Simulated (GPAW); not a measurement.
Crystal: Cs2AgBiBr6.

```
CELL_PARAMETERS angstrom
0.00000 5.61610 5.61610
5.61610 0.00000 5.61610
5.61610 5.61610 0.00000
ATOMIC_POSITIONS crystal
Bi 0.00000 0.00000 0.00000
Cs 0.75000 0.75000 0.75000
Cs 0.25000 0.25000 0.25000
Ag 0.50000 0.50000 0.50000
Br 0.74945 0.74945 0.25055
Br 0.25055 0.25055 0.74945
Br 0.74945 0.25055 0.25055
Br 0.74945 0.25055 0.74945
Br 0.25055 0.74945 0.74945
Br 0.25055 0.74945 0.25055
```

| Property | Result |
| --- | --- |
| Program | GPAW 26.7.0 |
| Task | relaxation of cell and atoms |
| Functional | PBEsol |
| Dispersion | D3(BJ) |
| Potentials or basis | PAW data sets generated in the run's folder for this functional |
| Cutoff | 600 eV |
| Basis | pw |
| k mesh | 3 × 3 × 3 |
| Occupations | fermi-dirac, width 0.05 eV |
| Spin | no spin polarisation |

At the start: pressure -1.1 GPa; volume 35.43 Å³/atom.

**Question.** How do energy, volume and symmetry change on relaxing?

**Answer.** Over 5 steps the energy falls by 10.5 meV/atom and the volume is 33.61 Å³/atom (-5.1 %); space group Fm-3m (No. 225, to 0.05 Å).

Step by step:
```tsv
step	energy change (eV)	largest force (eV/Å)	pressure (GPa)	volume (Å³)
1	0.0000	0.2921	-1.07	354.27
2	-0.0093	0.2579	-1.09	353.91
3	-0.0595	0.1104	-1.10	349.52
4	-0.0629	0.1091	-1.06	349.00
5	-0.1049	0.0071	0.07	336.06
```

Final structure:
```xyz
10
Lattice="0.0000 5.5182 5.5182 5.5182 0.0000 5.5182 5.5182 5.5182 0.0000" Properties=species:S:1:pos:R:3 pbc="T T T"
Bi    0.0000    0.0000    0.0000
Cs    8.2772    8.2772    8.2772
Cs    2.7591    2.7591    2.7591
Ag    5.5182    5.5182    5.5182
Br    5.5182    5.5182    8.2261
Br    5.5182    5.5182    2.8102
Br    2.8102    5.5182    5.5182
Br    5.5182    8.2261    5.5182
Br    8.2261    5.5182    5.5182
Br    5.5182    2.8102    5.5182
```

Caveat: the real-space grid changes only in steps as the cell moves.

Timing: the PBEsol+D3(BJ) cell relaxation behind this (10 atoms in its input) needed 8 min of wall time on one thread of Arm Neoverse V1. The host was shared, so the time is rough.
